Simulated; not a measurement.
**VSi2: a listed cell, distorted in several ways**

Aim: see how energy, forces, stress and gap of VSi2 answer to further strains and shifts, distortions that keep the symmetry, other functionals. Nothing is relaxed unless a step says so.

Program: an electronic-structure code. Level of theory: DFT PBE, scalar-relativistic, plane waves, PAW. These are calculated values, not measurements.

1 further run of the same task is left out (it didn't finish).

## Step 1: The structure to begin with

It takes space group P6_422 (No. 181, hexagonal). Conventional cell: a = 4.573 Å, b = 4.573 Å, c = 6.374 Å, α = 90.00°, β = 90.00°, γ = 120.00°. Around V (site symmetry 222) lie 10 Si at 2.51 to 2.67 Å. Si (site symmetry 2) has 5 Si at 2.48 to 2.67 Å and 5 V at 2.51 to 2.67 Å as nearest neighbours.

Structure file:

```xyz
9
Lattice="4.5726 0.0000 0.0000 -2.2863 3.9600 0.0000 0.0000 0.0000 6.3744" Properties=species:S:1:pos:R:3 pbc="T T T"
V     2.2863    0.0000    0.0000
V     1.1432    1.9800    4.2496
V    -1.1432    1.9800    2.1248
Si    0.0000    1.2878    0.0000
Si    3.4573    0.6439    4.2496
Si    1.1710    3.3161    2.1248
Si    2.2863    2.6722    0.0000
Si   -1.1710    3.3161    4.2496
Si    1.1153    0.6439    2.1248
```

The structure comes from the Crystallography Open Database.

## Step 2: A change within the space group

What differs from the listed cell: strain xx, yy, zz, yz, xz, xy = -1.6, -1.6, +1.4, +0.0, +0.0, +0.0 %; atoms moved by 0.03 Å root mean square, at most 0.04 Å.

Input file input.yaml:

```yaml
crystal:
  lattice:
    - [4.4997594359, 0.0, 0.0]
    - [-2.249879718, 3.8969059824, 0.0]
    - [0.0, 0.0, 6.464087808]
  atoms:
    - { symbol: V, position: [0.5, 0.0, 0.0] }
    - { symbol: V, position: [0.5, 0.5, 0.6666666667] }
    - { symbol: V, position: [0.0, 0.5, 0.3333333333] }
    - { symbol: Si, position: [0.1672391985, 0.3344783969, 0.0] }
    - { symbol: Si, position: [0.8327608015, 0.1672391985, 0.6666666667] }
    - { symbol: Si, position: [0.6655216031, 0.8327608015, 0.3333333333] }
    - { symbol: Si, position: [0.8327608015, 0.6655216031, 0.0] }
    - { symbol: Si, position: [0.1672391985, 0.8327608015, 0.6666666667] }
    - { symbol: Si, position: [0.3344783969, 0.1672391985, 0.3333333333] }
basis:
  ecutwfc: 420
kpoints:
  mp_grid: { grid: [9, 9, 6] }
hamiltonian:
  xc: pbe
scf:
  occupations: { method: gaussian, width: 0.1 }
output:
  forces: true
  stress: true
  eigenvalues: true
  write_density: true
  write_potential: true
  elf: true
  volumetric_format: npy
```

On the command line:

```sh
$ dft run input.yaml --threads 2 --pin off --max-ram 2662MiB --backend cpu --events-out ev --progress --plain --runs-dir out
```

What it wrote, cut to the lines that bear on the results:

```text
Warning: RAYON_NUM_THREADS=2 ignored (pool sized by the plan → 2); use --threads N
[...]
Pseudopotentials: kind: paw
Pseudopotential: V, paw, valence charge 13, recommended cutoff 420 eV (normal), V.paw
Pseudopotential: Si, paw, valence charge 4, recommended cutoff 420 eV (normal), Si.paw
Functional definition: PBE
[...]
Crystal: 9 atoms, lattice volume = 113.349 Å³
Basis set: ecut = 420 eV, 2211 PW (Γ), exchange–correlation on 64×64×90 points (8 copies of the dense FFT grid, shifted against one another)
Bands: 41, of which v1, the nominal top of the filled ones, is band 32 counted from 1 (31 counted from 0)
Symmetry: 12 space group operations
Space group: P6422 (ITA 181), of the structure as read, at distance tolerance 4.8e-5 Å
k-points: 48 of 486 (time reversal used)
[...]
SCF iter   1: F=—  HF=-12556.346025 eV  |F-HF|=—  |Δ(HF+E_count)|=         —  Δρ=6.55e-3  dr2=4.30e-2  ethr=1.77e-3  ⟨swp⟩=6.5  Hψ=8228  notcnv=0
[...]
SCF iter   7: F=-12556.342037 eV  HF=-12556.342037 eV  |F-HF|=2.73e-10  |Δ(HF+E_count)|=   1.70e-8  Δρ=1.11e-6  dr2=1.15e-9  ethr=1.59e-10  ⟨swp⟩=7.0  Hψ=9665  notcnv=0
[...]
SCF converged after 7 iterations
Free energy (F): -12556.342037 eV
[...]
E sigma→0 (E₀):  -12556.324385 eV
Entropy (-TS):   -0.035304 eV (-3.923 meV/atom)
Fermi energy:    14.291031 eV
[...]
--- Forces (eV/Å), atoms counted from 1 ---
  atom   1  V     -0.00000000     0.00000000     0.00000000
  atom   2  V     -0.00000000     0.00000000     0.00000000
  atom   3  V      0.00000000    -0.00000000    -0.00000000
  atom   4  Si     0.00000000    -0.47675574     0.00000000
  atom   5  Si     0.41288258    -0.23837787     0.00000000
  atom   6  Si     0.41288258     0.23837787    -0.00000000
  atom   7  Si    -0.00000000     0.47675574     0.00000000
  atom   8  Si    -0.41288258     0.23837787     0.00000000
[...]
--- Stress (GPa, compression-positive) ---
        5.069649       0.000000       0.000000
        0.000000       5.069649       0.000000
       -0.000000      -0.000000      -3.694728
  P = ⅓ Tr σ = 2.1482 GPa (21.482 kbar)
--- Band table (eV; the first three rows and the last of 48) ---
[...]
```

It took 11 s on 2 threads of an x86-64 CPU, shared host; peak memory 0.52 GiB.

Density in a lattice plane of the grid's cell (edges 4.50 and 4.50 Å, at 0.000 of the third edge), which holds V and Si.

Ten even steps from '0' (0.06 e/Å³) to '9' (16.19 e/Å³):
```
000000001368863100000000
000000001345421000000000
000000001122100000000000
000000000000000000000000
000000000000000000000000
000000000000000000000000
000000000000000000000000
000000000000000000000000
000000000000000000000000
000000000000000000000000
000000000000000000000000
000000000000000000000000
000000000000000000000000
000000000000000000000000
000000000000000000000000
000000000000000000000000
000000000000122110000000
000000000012454310000000
000000000136886310000000
000000001258985210000000
```
Columns run along the first of these edges and rows up along the second, over one cell in 24 and 20 even steps from the bottom left corner. Atoms in the plane (fractional): V at (0.50, 0.00), Si at (0.17, 0.33), Si at (0.83, 0.67).

ELF in the same plane.

Ten even steps from ' ' (0.15) to '@' (0.75):
```
%%%%%%##++::  ::**@@@@@@@@@@%%++..  ::++##%%%%%%
%%@@%%##++..  ::**@@@@@@@@%%==..  --**%%%%%%%%%%
%%@@@@%%==..  ..==##%%##**--....--**%%@@%%##****
##@@@@%%==..    ::----::..  ..--##@@@@##++----==
**@@@@##==..              ..==##%%%%**--::....--
**%%%%**==--::::....::::--++##%%%%**--::==--..--
##%%##**++++++******++++++**##%%**--..--++--..==
####****####%%%%%%%%##****######==::..::::..--**
##**####%%%%%%%%%%%%####**####**++--::::--==**##
**######********########**########********######
####**==--::::--++**####**####%%%%%%%%%%%%####**
##**--..::::..::==######****##%%%%%%%%####****##
##==..--++--..--**%%##**++++++******++++++**##%%
**--..--==::--**%%%%##++--::::....::::--==**%%%%
**--....::--**%%%%##==..              ..==##@@@@
##==----++##@@@@##--..  ..::----::    ..==%%@@@@
%%****##%%@@%%**--....--**##%%##==..  ..==%%@@@@
%%%%%%%%%%%%**--  ..==%%@@@@@@@@**::  ..++##%%@@
%%%%%%%%##++::  ..++%%@@@@@@@@@@**::  ::++##%%%%
########**--    ==%%@@@@%%@@@@%%==    --**######
```
Columns run along the first of these edges and rows up along the second, over one cell in 24 and 20 even steps from the bottom left corner. Atoms in the plane (fractional): V at (0.50, 0.00), Si at (0.17, 0.33), Si at (0.83, 0.67).

Both are smooth fields of the valence electrons: close to the nuclei they are not physical.

The highest ELF values outside the cores: 0.74 on the Si–V line, 0.9 Å from Si; 0.74 on the Si–Si line, 1.0 Å from Si.

## Step 3: Changed: occupations.method methfessel_paxton, occupations.width 0.05, ecutwfc left out

input.yaml: that of step 2 with these lines changed.

```diff
@@ -15,4 +15,2 @@
     - { symbol: Si, position: [0.3344783969, 0.1672391985, 0.3333333333] }
-basis:
-  ecutwfc: 420
 kpoints:
@@ -22,10 +20,6 @@
 scf:
-  occupations: { method: gaussian, width: 0.1 }
+  occupations: { method: methfessel_paxton, width: 0.05 }
 output:
   forces: true
+  eigenvalues: true
   stress: true
-  eigenvalues: true
-  write_density: true
-  write_potential: true
-  elf: true
-  volumetric_format: npy
```

On the command line:

```sh
$ dft run input.yaml --threads 2 --pin off --max-ram 2662MiB --backend cpu --events-out ev --progress --plain --runs-dir out
```

What it wrote, cut to the lines that bear on the results:

```text
Warning: RAYON_NUM_THREADS=2 ignored (pool sized by the plan → 2); use --threads N
[...]
Pseudopotentials: kind: paw
Pseudopotential: V, paw, valence charge 13, recommended cutoff 420 eV (normal), V.paw
Pseudopotential: Si, paw, valence charge 4, recommended cutoff 420 eV (normal), Si.paw
Functional definition: PBE
[...]
Crystal: 9 atoms, lattice volume = 113.349 Å³
Basis set: ecut = 420 eV, 2211 PW (Γ), exchange–correlation on 64×64×90 points (8 copies of the dense FFT grid, shifted against one another)
Bands: 41, of which v1, the nominal top of the filled ones, is band 32 counted from 1 (31 counted from 0)
Symmetry: 12 space group operations
Space group: P6422 (ITA 181), of the structure as read, at distance tolerance 4.8e-5 Å
k-points: 48 of 486 (time reversal used)
[...]
Fermi energy:    14.302281 eV
Step filling:    the computed levels leave a gap of 0.0040 eV = 0.1 smearing widths at the electron count; against every level under it full and every level over it empty, smearing changes F+E_penalty+E_count by +0.134 meV and its σ→0 estimate by -0.021 meV
[...]
--- Forces (eV/Å), atoms counted from 1 ---
  atom   1  V     -0.00000000     0.00000000     0.00000000
  atom   2  V      0.00000000     0.00000000     0.00000000
  atom   3  V      0.00000000     0.00000000    -0.00000000
  atom   4  Si     0.00000000    -0.47894497     0.00000000
  atom   5  Si     0.41477851    -0.23947248     0.00000000
  atom   6  Si     0.41477851     0.23947248    -0.00000000
  atom   7  Si    -0.00000000     0.47894497     0.00000000
  atom   8  Si    -0.41477851     0.23947248     0.00000000
[...]
--- Stress (GPa, compression-positive) ---
        4.915252       0.000000      -0.000000
        0.000000       4.915252       0.000000
        0.000000       0.000000      -3.541083
  P = ⅓ Tr σ = 2.0965 GPa (20.965 kbar)
--- Band table (eV; the first three rows and the last of 48) ---
[...]
```

Run time: 6.1 s. Hardware: 2 threads of an x86-64 CPU, shared host; peak memory 0.51 GiB.

| run | ending | energy change | pressure (GPa) | gap (eV) | force (eV/Å) | cycles | time |
| --- | --- | --- | --- | --- | --- | --- | --- |
| step 2 | converged | 0 | 2.1 | 0.00 | 0.48 | 7 | 11 s |
| variant | converged | +0.1 meV/atom (σ→0) | 2.1 | 0.00 | 0.48 | 7 | 6.1 s |

Changing the smearing hardly moves the energy: +0.1 meV/atom.

## Step 4: A change within a subgroup

Against the listed cell: strain xx, yy, zz, yz, xz, xy = +3.6, -4.4, +5.6, +0.0, +0.0, -0.9 %; atoms moved by 0.03 Å root mean square, at most 0.04 Å.

Input file input.yaml:

```yaml
crystal:
  lattice:
    - [4.7366658921, -0.0406504226, 0.0]
    - [-2.4035372447, 3.8053219159, 0.0]
    - [0.0, 0.0, 6.729709056]
  atoms:
    - { symbol: V, position: [0.5, 0.0, 0.0037928517] }
    - { symbol: V, position: [0.5, 0.5, 0.6652116779] }
    - { symbol: V, position: [0.0, 0.5, 0.333098813] }
    - { symbol: Si, position: [0.1654081406, 0.3219871188, 0.0045458865] }
    - { symbol: Si, position: [0.8314060077, 0.1656473573, 0.6654813411] }
    - { symbol: Si, position: [0.6719372086, 0.8357937668, 0.3289211011] }
    - { symbol: Si, position: [0.8345918594, 0.6780128812, 0.0045458865] }
    - { symbol: Si, position: [0.1685939923, 0.8343526427, 0.6654813411] }
    - { symbol: Si, position: [0.3280627914, 0.1642062332, 0.3289211011] }
basis:
  ecutwfc: 420
kpoints:
  mp_grid: { grid: [8, 8, 6] }
hamiltonian:
  xc: pbe
scf:
  occupations: { method: gaussian, width: 0.1 }
output:
  forces: true
  stress: true
  eigenvalues: true
  populations: true
```

On the command line:

```sh
$ dft run input.yaml --threads 2 --pin off --max-ram 2662MiB --backend cpu --events-out ev --progress --plain --runs-dir out
```

What it wrote, cut to the lines that bear on the results:

```text
Warning: RAYON_NUM_THREADS=2 ignored (pool sized by the plan → 2); use --threads N
[...]
Pseudopotentials: kind: paw
Pseudopotential: V, paw, valence charge 13, recommended cutoff 420 eV (normal), V.paw
Pseudopotential: Si, paw, valence charge 4, recommended cutoff 420 eV (normal), Si.paw
Functional definition: PBE
[...]
Crystal: 9 atoms, lattice volume = 120.642 Å³
Basis set: ecut = 420 eV, 2389 PW (Γ), exchange–correlation on 64×64×90 points (8 copies of the dense FFT grid, shifted against one another)
Bands: 41, of which v1, the nominal top of the filled ones, is band 32 counted from 1 (31 counted from 0)
Symmetry: 2 space group operations
Space group: P2 (ITA 3), of the structure as read, at distance tolerance 4.9e-5 Å
k-points: 136 of 384 (time reversal used)
[...]
  atom   1  V      0.00000000     0.00000000    -0.16891815
  atom   2  V      0.00000000     0.00000000     0.15841745
  atom   3  V      0.00000000     0.00000000    -0.22821203
  atom   4  Si    -0.19816464     0.46976177    -0.34952535
  atom   5  Si     0.36633385    -0.22326479     0.12708269
  atom   6  Si     0.08867867     0.11667088     0.34179870
  atom   7  Si     0.19816464    -0.46976177    -0.34952535
  atom   8  Si    -0.36633385     0.22326479     0.12708269
[...]
--- Stress (GPa, compression-positive) ---
      -13.845929       2.391805       0.000000
        2.391805      12.307159       0.000000
        0.000000       0.000000     -18.328437
  P = ⅓ Tr σ = -6.6224 GPa (-66.224 kbar)
--- Band table (eV; the first three rows and the last of 136) ---
[...]
--- Löwdin populations: 9 sites ---
  site symbol       q [e]
     0      V     12.5878
     1      V     12.5811
     2      V     12.5909
     3     Si      4.0758
     4     Si      4.0803
     5     Si      4.0699
     6     Si      4.0758
     7     Si      4.0803
     8     Si      4.0699
  spilling = 0.012511 (of n_electrons = 63.000000)
```

Run time: 19 s. Hardware: 2 threads of an x86-64 CPU, shared host; peak memory 0.76 GiB.

By site:

| atom | Löwdin electrons |
| --- | --- |
| V1 | 12.59 |
| V2 | 12.58 |
| V3 | 12.59 |
| Si4 | 4.08 |
| Si5 | 4.08 |
| Si6 | 4.07 |
| Si7 | 4.08 |
| Si8 | 4.08 |
| Si9 | 4.07 |

The Löwdin counts miss 0.79 of the 63 electrons, which the atomic orbitals do not span, so they are no charges.

(Continued in part 2 of 2.)
